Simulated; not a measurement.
# O on a Si(100) slab cut from the P6_3/mmc phase: a line through an energy map

One line of a two-coordinate grid on O on a Si(100) slab cut from the P6_3/mmc phase (8 atoms of substrate and one adsorbate in a 1 × 1 cell): position of O9 along the second surface vector, from above Si7 is varied, at position of O9 along the first surface vector, from above Si7 = 0.500.

Computed with an electronic-structure code (DFT PBE+D3(BJ), scalar-relativistic, plane waves, PAW, unless a step's input says otherwise).

## 1. Starting point

Symmetry: Pm, No. 6, monoclinic system. Conventional cell: a = 6.313 Å, b = 3.816 Å, c = 21.232 Å, α = 90.00°, β = 90.00°, γ = 90.00°. Si (site symmetry m) has 3 Si at 2.34 to 2.36 Å as nearest neighbours. Around Si (site symmetry m) lie 4 Si at 2.34 to 2.36 Å. Si (site symmetry m) has 4 Si at 2.29 to 2.36 Å as nearest neighbours. Around Si (site symmetry m) lie 3 Si at 2.23 to 2.29 Å. Only part of the 9 independent sites is listed.

Coordinates:

```xyz
9
Lattice="3.8155 0.0000 0.0000 0.0000 6.3129 0.0000 0.0000 0.0000 21.2319" Properties=species:S:1:pos:R:3 pbc="T T T"
Si    0.0000    5.9146    4.0000
Si    0.0000    3.5548    4.0000
Si    1.9078    2.7581    5.1014
Si    1.9078    0.3983    5.1014
Si    1.9078    5.8917    7.3178
Si    1.9078    3.5778    7.3178
Si    0.0000    2.6933    8.2319
Si    0.0000    0.4632    8.2319
O     1.9078    2.6933   10.4319
```

This is the geometry of the first run shown, built on a cell relaxed beforehand with the same method.

## 2. The scan

Atoms count from 1 in the order of the input.

O is moved over the surface cell at a fixed height above a rigid substrate; the origin of the map has the adsorbate above Si7; the height is held at 2.20 Å.

- position of O9 along the first surface vector, from above Si7: 6 values from 0.000 to 0.833, periodic
- position of O9 along the second surface vector, from above Si7: 6 values from 0.000 to 0.833, periodic

Nothing else is relaxed. Points are written as (first, second).

The two vectors of the plane (Å): (3.816, 0.000, 0.000); (0.000, 6.313, 0.000).

## 3. The run at (3/6, 0/6) of the map's two axes

The cell repeats along c, and a dipole correction in the vacuum removes the field between the copies.

input.yaml

```yaml
crystal:
  lattice:
    - [3.8155170162, 0.0, 0.0]
    - [0.0, 6.3129357571, 0.0]
    - [0.0, 0.0, 21.2318711493]
  atoms:
    - { symbol: Si, position: [0.0, 0.9369021391, 0.188396019] }
    - { symbol: Si, position: [0.0, 0.5630978609, 0.188396019] }
    - { symbol: Si, position: [0.5, 0.4369021391, 0.240272977] }
    - { symbol: Si, position: [0.5, 0.0630978609, 0.240272977] }
    - { symbol: Si, position: [0.5, 0.9332664458, 0.3446595289] }
    - { symbol: Si, position: [0.5, 0.5667335542, 0.3446595289] }
    - { symbol: Si, position: [0.0, 0.4266292824, 0.3877129383] }
    - { symbol: Si, position: [0.0, 0.0733707176, 0.3877129383] }
    - { symbol: O, position: [0.5, 0.4266292824, 0.4913307488], spin: 2.0 }
basis:
  ecutwfc: 420
kpoints:
  mp_grid: { grid: [7, 4, 1] }
hamiltonian:
  xc: pbe
  pseudopotentials: { kind: paw, paw: { folder: soft_1 } }
  dispersion: d3bj
scf:
  occupations: { method: gaussian, width: 0.05 }
output:
  forces: true
  eigenvalues: true
  populations: true
magnetization:
  spin_polarized: true
efield:
  axis: 3
  dipole_correction: true
  ramp_width: 0.04
```

Launch:

```console
$ dft run input.yaml --threads 1 --pin off --max-ram 3072MiB --backend cpu --events-out ev --progress --plain --runs-dir out
```

Log:

```text
Warning: RAYON_NUM_THREADS=1 ignored (pool sized by the plan → 1); use --threads N
Engine: dft, x86_64-unknown-linux-gnu
Pseudopotentials: kind: paw
Pseudopotential: Si, paw, valence charge 4, recommended cutoff 420 eV (normal), <dir>
Pseudopotential: O, paw, valence charge 6, recommended cutoff 420 eV (normal), <dir>
Functional definition: PBE
  parameter kappa = 0.804
  parameter beta = 0.06672455060314922
  exchange = pbe_x(kappa = kappa, mu = beta*pi^2/3)
  correlation = pbe_c(beta = beta)
Crystal: 9 atoms, lattice volume = 511.414 Å³
Basis set: ecut = 420 eV, 10035 PW (Γ), exchange–correlation on 54×90×288 points (8 copies of the dense FFT grid, shifted against one another)
Bands: 29, of which v1, the nominal top of the filled ones, is band 19 counted from 1 (18 counted from 0)
Symmetry: 2 space group operations
k-points: 12 of 28 (time reversal used)
Non-local potential: Si, projectors of the file, l = 0: 2, l = 1: 2, l = 2: 1
Non-local potential: O, projectors of the file, l = 0: 2, l = 1: 2, l = 2: 1
PAW form: soft (Blöchl's): semilocal exchange-correlation on the pseudo side does not see the compensation charge
PAW one-centre angular grid: Si, 110 points (default); XC on 64 Gauss nodes
PAW one-centre angular grid: O, 110 points (default); XC on 64 Gauss nodes
Starting moments: Σ|m| = 2 μB on 1 of 9 sites
Initial wavefunctions: pseudopotential atomic-orbital guess
Functional: x = pbe(κ = 0.804, μ = 0.2195149727645171), c = pbe(β = 0.06672455060314922)
SCF iter   1: F=—  HF=-5649.797606 eV  |F-HF|=—  |Δ(HF+E_count)|=         —  Δρ=4.61e-2 (↑1.35e-2 ↓4.61e-2)  dr2=3.26e1  dr2_m=2.28e0  M=0.334 μB ∫|m|=0.637 μB  β_m=0.30  ethr=3.10e-3  p=0.000 e·Å  D=1.45e-7 V/Å  ΔV_dip=-0.00 eV  dr2_dipole=9.31e0  V_vac-E_F(+/−)=6.82/6.82 eV  ⟨swp⟩=12.2  Hψ=5490  notcnv=0  defer=8
efield: sawtooth ramp at fractional position 0.8199 (placed from the atoms, in the widest stretch of the axis that holds none; the zero of the levels goes with the place), width 0.0400; the density the first Hamiltonian is built on has a dipole p = 0.000 e·Å; the dipole correction subtracts the counter field D = 1.45e-7 V/Å, which shifts the + side's vacuum level by -0.00 eV against the − side's; the planar-averaged density in the ramp window peaks in size at 2.9e-7 e/Å³
preconditioner: auto → Resta (q_TF=auto, 1.769 Å⁻¹)  ε∞=2.8  [insulator: Δε(μ)=0.073 eV  Ē_g=7.374 eV  σ=0.050 eV  W_gap=0.70  n_scr=38 (ndim 8)  ℏωp=9.9 eV  f_vac=0.555  D(μ)=3.24/eV (n_scr^D=12)  ε∞_Penn≈2.8  vacuum switching on, ρ_ref=3.9e-3 e/Å³]
spin=Collinear: Resta preconditioning applied to the charge; magnetization (m = ρ↑ − ρ↓) channel mixes plain (no charge-response kernel on spin).
SCF iter   2: F=—  HF=-5665.280889 eV  |F-HF|=—  |Δ(HF+E_count)|=    1.55e1  Δρ=8.48e-2 (↑8.48e-2 ↓4.40e-2)  dr2=3.80e2  dr2_m=2.09e0  M=0.015 μB ∫|m|=0.128 μB  β_m=0.30  ethr=3.10e-3  p=-0.904 e·Å  D=-3.20e-1 V/Å  ΔV_dip=6.79 eV  dr2_dipole=1.37e2  V_vac-E_F(+/−)=9.17/2.38 eV  ⟨swp⟩=5.5  Hψ=2125  notcnv=0  defer=85  κ⁻¹=1.0e0(r=1)
SCF iter   3: F=—  HF=-5647.793585 eV  |F-HF|=—  |Δ(HF+E_count)|=    1.75e1  Δρ=1.09e-2 (↑9.03e-3 ↓1.09e-2)  dr2=1.58e0  dr2_m=7.93e-2  M=1.307 μB ∫|m|=1.502 μB  β_m=1.00  ethr=3.10e-3  p=-0.196 e·Å  D=-6.93e-2 V/Å  ΔV_dip=1.47 eV  dr2_dipole=4.38e-2  V_vac-E_F(+/−)=7.24/5.77 eV  ⟨swp⟩=4.3  Hψ=1803  notcnv=0  defer=82  κ⁻¹=9.7e-4(r=2)
SCF iter   4: F=—  HF=-5647.577101 eV  |F-HF|=—  |Δ(HF+E_count)|=   2.16e-1  Δρ=8.30e-3 (↑5.76e-3 ↓8.30e-3)  dr2=6.91e-1  dr2_m=3.58e-2  M=1.351 μB ∫|m|=1.674 μB  β_m=1.00  ethr=3.10e-3  p=-0.257 e·Å  D=-9.11e-2 V/Å  ΔV_dip=1.93 eV  dr2_dipole=1.24e-3  V_vac-E_F(+/−)=7.25/5.32 eV  ⟨swp⟩=2.1  Hψ=966  notcnv=0  defer=75  κ⁻¹=2.9e-4(r=3)
SCF iter   5: F=—  HF=-5647.486980 eV  |F-HF|=—  |Δ(HF+E_count)|=   9.01e-2  Δρ=5.02e-3 (↑2.28e-3 ↓5.02e-3)  dr2=1.55e-1  dr2_m=2.41e-2  M=1.415 μB ∫|m|=1.880 μB  β_m=1.00  ethr=1.82e-3  p=-0.297 e·Å  D=-1.05e-1 V/Å  ΔV_dip=2.23 eV  dr2_dipole=4.56e-3  V_vac-E_F(+/−)=7.17/4.94 eV  ⟨swp⟩=2.5  Hψ=1175  notcnv=0  defer=77  κ⁻¹=9.6e-5(r=4)
SCF iter   6: F=—  HF=-5647.495311 eV  |F-HF|=—  |Δ(HF+E_count)|=   8.33e-3  Δρ=2.01e-3 (↑1.06e-3 ↓2.01e-3)  dr2=2.59e-2  dr2_m=1.98e-3  M=1.395 μB ∫|m|=1.918 μB  β_m=0.30  ethr=4.08e-4  p=-0.305 e·Å  D=-1.08e-1 V/Å  ΔV_dip=2.29 eV  dr2_dipole=1.46e-3  V_vac-E_F(+/−)=7.11/4.82 eV  ⟨swp⟩=2.1  Hψ=1082  notcnv=0  defer=76  κ⁻¹=1.2e-5(r=5)
SCF iter   7: F=—  HF=-5647.519846 eV  |F-HF|=—  |Δ(HF+E_count)|=   2.45e-2  Δρ=7.59e-4 (↑5.24e-4 ↓7.59e-4)  dr2=3.07e-3  dr2_m=1.40e-3  M=1.397 μB ∫|m|=1.924 μB  β_m=1.20  ethr=6.81e-5  p=-0.298 e·Å  D=-1.05e-1 V/Å  ΔV_dip=2.24 eV  dr2_dipole=2.21e-4  V_vac-E_F(+/−)=7.04/4.80 eV  ⟨swp⟩=2.0  Hψ=1214  notcnv=0  defer=76
Mixer restart at iter 7: flushing history
spin-set hold released at iteration 7 (site moments contracting): the magnetisation degrees of freedom join the quasi-Newton model from the next iteration; the mixer history was flushed
SCF iter   8: F=—  HF=-5647.532413 eV  |F-HF|=—  |Δ(HF+E_count)|=   1.26e-2  Δρ=9.10e-4 (↑2.98e-4 ↓9.10e-4)  dr2=1.38e-2  dr2_m=8.98e-4  M=1.415 μB ∫|m|=1.984 μB  β_m=1.20  ethr=8.09e-6  p=-0.302 e·Å  D=-1.07e-1 V/Å  ΔV_dip=2.27 eV  dr2_dipole=4.32e-3  V_vac-E_F(+/−)=7.02/4.76 eV  ⟨swp⟩=2.0  Hψ=1112  notcnv=0  defer=76  κ⁻¹=1.0e0(r=1)
density mixer auto → broyden: no gap read (density of states about μ 0.91 of a free-electron gas's, 38 screened modes)
SCF iter   9: F=—  HF=-5647.533419 eV  |F-HF|=—  |Δ(HF+E_count)|=   1.01e-3  Δρ=6.64e-4 (↑3.06e-4 ↓6.64e-4)  dr2=3.53e-3  dr2_m=3.38e-4  M=1.407 μB ∫|m|=1.974 μB  β_m=1.20  ethr=8.09e-6  p=-0.299 e·Å  D=-1.06e-1 V/Å  ΔV_dip=2.24 eV  dr2_dipole=4.12e-4  V_vac-E_F(+/−)=7.01/4.77 eV  ⟨swp⟩=1.0  Hψ=651  notcnv=0  defer=76  κ⁻¹=1.1e-2(r=2)
[... 29 lines left out ...]
Mixer restart at iter 35: flushing history
SCF iter  36: F=—  HF=-5647.550603 eV  |F-HF|=—  |Δ(HF+E_count)|=   1.62e-5  Δρ=1.23e-4 (↑3.71e-5 ↓1.23e-4)  dr2=1.89e-4  dr2_m=1.14e-5  M=1.404 μB ∫|m|=2.032 μB  β_m=1.20  ethr=2.12e-8  p=-0.289 e·Å  D=-1.02e-1 V/Å  ΔV_dip=2.17 eV  dr2_dipole=5.65e-5  V_vac-E_F(+/−)=6.91/4.74 eV  ⟨swp⟩=2.0  Hψ=1075  notcnv=0  defer=77  κ⁻¹=1.0e0(r=1)
SCF iter  37: F=—  HF=-5647.550599 eV  |F-HF|=—  |Δ(HF+E_count)|=   3.43e-6  Δρ=8.24e-5 (↑3.70e-5 ↓8.24e-5)  dr2=2.53e-5  dr2_m=2.81e-6  M=1.405 μB ∫|m|=2.035 μB  β_m=1.20  ethr=2.12e-8  p=-0.289 e·Å  D=-1.02e-1 V/Å  ΔV_dip=2.17 eV  dr2_dipole=5.62e-8  V_vac-E_F(+/−)=6.91/4.74 eV  ⟨swp⟩=2.0  Hψ=913  notcnv=0  defer=77  κ⁻¹=1.3e-2(r=2)
SCF iter  38: F=—  HF=-5647.550603 eV  |F-HF|=—  |Δ(HF+E_count)|=   3.75e-6  Δρ=8.57e-5 (↑3.84e-5 ↓8.57e-5)  dr2=2.55e-5  dr2_m=2.92e-6  M=1.405 μB ∫|m|=2.036 μB  ethr=2.12e-8  p=-0.289 e·Å  D=-1.02e-1 V/Å  ΔV_dip=2.17 eV  dr2_dipole=1.11e-8  V_vac-E_F(+/−)=6.91/4.74 eV  ⟨swp⟩=14.0  Hψ=3818  notcnv=0
Mixer restart at iter 38: flushing history
iteration 38: the SCF's residuals had fallen too slowly under its mixing. It goes on by minimising its free energy, and can end on another state than longer mixing would; under `scf.algorithm: density_mixing` no SCF does so, but by `scf.convergence.dm_fallback`
SCF iter  39: F=—  HF=-5647.550628 eV  |F-HF|=—  |Δ(HF+E_count)|=   2.51e-5  Δρ=2.46e-5 (↑2.46e-5 ↓1.17e-5)  dr2=2.88e-6  dr2_m=1.18e-6  M=1.405 μB ∫|m|=2.039 μB  ethr=2.12e-8  p=-0.289 e·Å  D=-1.02e-1 V/Å  ΔV_dip=2.17 eV  dr2_dipole=4.83e-7  V_vac-E_F(+/−)=6.91/4.74 eV  ⟨swp⟩=6.7  Hψ=4987  notcnv=0
SCF iter  40: F=—  HF=-5647.550688 eV  |F-HF|=—  |Δ(HF+E_count)|=   6.04e-5  Δρ=2.18e-5 (↑1.15e-5 ↓2.18e-5)  dr2=1.84e-6  dr2_m=7.64e-7  M=1.399 μB ∫|m|=2.046 μB  ethr=7.57e-9  p=-0.289 e·Å  D=-1.02e-1 V/Å  ΔV_dip=2.17 eV  dr2_dipole=1.54e-7  V_vac-E_F(+/−)=6.92/4.75 eV  ⟨swp⟩=6.7  Hψ=4074  notcnv=0
SCF iter  41: F=—  HF=-5647.550695 eV  |F-HF|=—  |Δ(HF+E_count)|=   6.42e-6  Δρ=2.98e-6 (↑2.80e-6 ↓2.98e-6)  dr2=1.72e-7  dr2_m=2.29e-8  M=1.396 μB ∫|m|=2.049 μB  ethr=4.85e-9  p=-0.289 e·Å  D=-1.02e-1 V/Å  ΔV_dip=2.17 eV  dr2_dipole=4.59e-9  V_vac-E_F(+/−)=6.92/4.75 eV  ⟨swp⟩=4.8  Hψ=3047  notcnv=0
SCF iter  42: F=-5647.550695 eV  HF=-5647.550695 eV  |F-HF|=2.77e-8  |Δ(HF+E_count)|=   5.16e-8  Δρ=1.04e-6 (↑6.90e-7 ↓1.04e-6)  dr2=3.29e-8  dr2_m=1.41e-9  M=1.396 μB ∫|m|=2.049 μB  ethr=2.63e-10  p=-0.289 e·Å  D=-1.02e-1 V/Å  ΔV_dip=2.17 eV  dr2_dipole=2.61e-10  V_vac-E_F(+/−)=6.92/4.75 eV  ⟨swp⟩=3.2  Hψ=2786  notcnv=0
SCF iter  43: F=-5647.550695 eV  HF=-5647.550695 eV  |F-HF|=2.78e-8  |Δ(HF+E_count)|=  4.55e-12  Δρ=1.04e-6 (↑6.91e-7 ↓1.04e-6)  dr2=3.30e-8  dr2_m=1.41e-9  M=1.396 μB ∫|m|=2.049 μB  ethr=8.65e-11  p=-0.289 e·Å  D=-1.02e-1 V/Å  ΔV_dip=2.17 eV  dr2_dipole=2.59e-10  V_vac-E_F(+/−)=6.92/4.75 eV  ⟨swp⟩=2.3  Hψ=2788  notcnv=0
SCF 1 converged in 43 iterations: F = -5647.550695 eV  dr2 = 3.30e-8
at 9 of the mixer's solves, the last at iteration 34, it left a direction of its history that read negative out of its fit and stepped the other way along it
SCF converged after 43 iterations
Magnetization: 1.3965 μB (19.6982 up, 18.3018 down)
Absolute magnetization: 2.0525 μB (∫|ρ↑−ρ↓|, with the PAW one-centre terms)
Spin contamination: 0.2828 ħ² per cell (⟨S²⟩ above its minimum at these occupations)
Per-site moments (μB) at R_I (Å): [(-0.028577792139685886, 0.9662894392582477), (-0.010283946346556092, 0.9662894392582477), (-0.0066360094983359905, 0.9662894392582477), (0.003486577109595521, 0.9662894392582477), (-0.004942667124763307, 0.9458234923736633), (0.014199145648712018, 0.9458234923736633), (-0.03958634329661887, 0.9199156829064458), (0.06039952459579539, 0.9199156829064458), (1.414791620304435, 1.2011857303464928)]
Free energy (F): -5647.550695 eV
Harris-Foulkes:  -5647.550695 eV  (|F-HF|=2.78e-8)
Internal energy: -5647.547801 eV  (E = F + TS)
E sigma→0 (E₀):  -5647.549248 eV
Entropy (-TS):   -0.002894 eV (-0.322 meV/atom)
Fermi energy:    -1.962783 eV
Dipole field:    D = -0.102230 V/Å  (p = -0.288928 e·Å, saw-weighted, corrected)
Work function:   Φ+ = 6.9199 eV   Φ− = 4.7494 eV
Levels:          The Fermi level and band energies are counted from a zero that moves with the ramp; work functions are not
--- Per-component energies (eV) ---
  E_band       = -267.125302
  E_kinetic    = 477.899124
  E_local      = -8440.357470  (includes V_loc(G=0)·N_el)
  E_nonlocal   = 235.888545
  E_hartree    = 3988.227536
  E_xc         = -515.812410
  E_vxc        = -462.870720  (∫ρ·V_xc dr)
  E_paw        = -4252.385143  (= ΣΔE_a)
  E_vpaw       = -52.690917  (= ΣTr[D̂ρ^β])
  E_aug_tail   = 0.001017  (compensation charges beyond the density's cutoff)
  E_efield     = 0.014769  (sawtooth field / dipole correction)
  E_vefield    = -1.443151  (∫n·V_field dr)
  E_ewald      = 2861.159599
  E_disp       = -2.183367  (pairwise vdW)
  E_smearing   = -0.002894  (= −TS)
  E_closure    = 0.000000  (closes the sum)
  Σ components = -5647.550695   (vs F -5647.550695, Δ=0.00e0)
--- Forces (eV/Å), atoms counted from 1 ---
  atom   1  Si     0.00000000    -0.66135881     0.54640358
  atom   2  Si     0.00000000     0.64638271     0.58437568
  atom   3  Si     0.00000000    -0.05195019    -0.61205281
  atom   4  Si     0.00000000     0.07352679    -0.60723889
  atom   5  Si     0.00000000    -0.06042650     0.10710143
  atom   6  Si     0.00000000     0.17373521     0.06357615
  atom   7  Si     0.00000000     0.10787761     1.23020878
  atom   8  Si     0.00000000    -0.23977505     0.06218914
  atom   9  O      0.00000000     0.01199649    -1.37448409
  max |Σ_I F_I| component: 7.90e-5 eV/Å
--- Band table (eV; the first three rows and the last of 24) ---
  k-point 0 ↑: bands = ["-19.0709", "-13.6151", "-12.2835", "-11.2555", "-9.8468", "-9.1803", "-8.7783", "-6.2412", "-5.8149", "-4.7988", "-4.7458", "-4.3132", "-4.2819", "-3.5859", "-3.3848", "-3.0352", "-2.9802", "-2.6699", "-2.0457", "-1.7419", "-1.3419", "-0.6807", "-0.1723", "0.4814", "1.1283", "1.1829", "1.2049", "1.3720", "1.5118"]
  k-point 1 ↑: bands = ["-19.0708", "-13.4133", "-12.0903", "-11.9192", "-10.6310", "-8.3720", "-7.8704", "-6.4400", "-5.6781", "-4.8009", "-4.6432", "-4.2538", "-4.1087", "-3.7813", "-3.4340", "-3.3229", "-3.2742", "-2.8714", "-2.3870", "-1.9421", "-1.3354", "-0.5203", "-0.2373", "-0.0592", "0.5545", "1.0239", "1.3056", "1.6928", "2.0655"]
  k-point 2 ↑: bands = ["-19.0707", "-12.8638", "-12.7774", "-11.5640", "-11.4653", "-7.5033", "-7.4142", "-6.0141", "-5.9533", "-4.8759", "-4.5421", "-4.2640", "-4.1769", "-3.9695", "-3.8689", "-3.4411", "-3.0062", "-2.9682", "-2.8458", "-2.6503", "-1.0441", "-0.5620", "-0.0365", "0.1343", "0.3590", "0.6182", "1.2415", "1.4212", "2.5723"]
  k-point 11 ↓: bands = ["-16.5889", "-11.4300", "-11.3868", "-10.6306", "-10.2435", "-8.9730", "-8.9460", "-8.2335", "-8.2183", "-4.9996", "-4.8717", "-4.4160", "-4.3848", "-4.0920", "-4.0123", "-3.1705", "-2.5266", "-2.3050", "-2.1969", "-1.6827", "-1.5284", "-0.7656", "-0.0596", "-0.0399", "0.4239", "0.5370", "1.4541", "1.8033", "2.8497"]
--- Löwdin populations: 9 sites ---
  site symbol       q [e]    m [muB]
     0     Si      3.9798    -0.0948
     1     Si      3.9806    -0.0209
     2     Si      3.9374    -0.0145
     3     Si      3.9259     0.0104
     4     Si      3.9304    -0.0217
     5     Si      3.9067     0.0273
     6     Si      3.7556    -0.1930
     7     Si      3.8189     0.2177
     8      O      6.3119     1.4855
  spilling = 0.011920 (of n_electrons = 38.000000)
```

Run time: 95 s. Hardware: 1 thread of Intel Xeon 6975P-C (Granite Rapids), shared host; peak memory 1.1 GiB.

Read from this run: work function 6.92 eV (top face), 4.75 eV (bottom face); dipole along +c -0.289 e·Å per cell.

(Continued in part 2 of 4.)
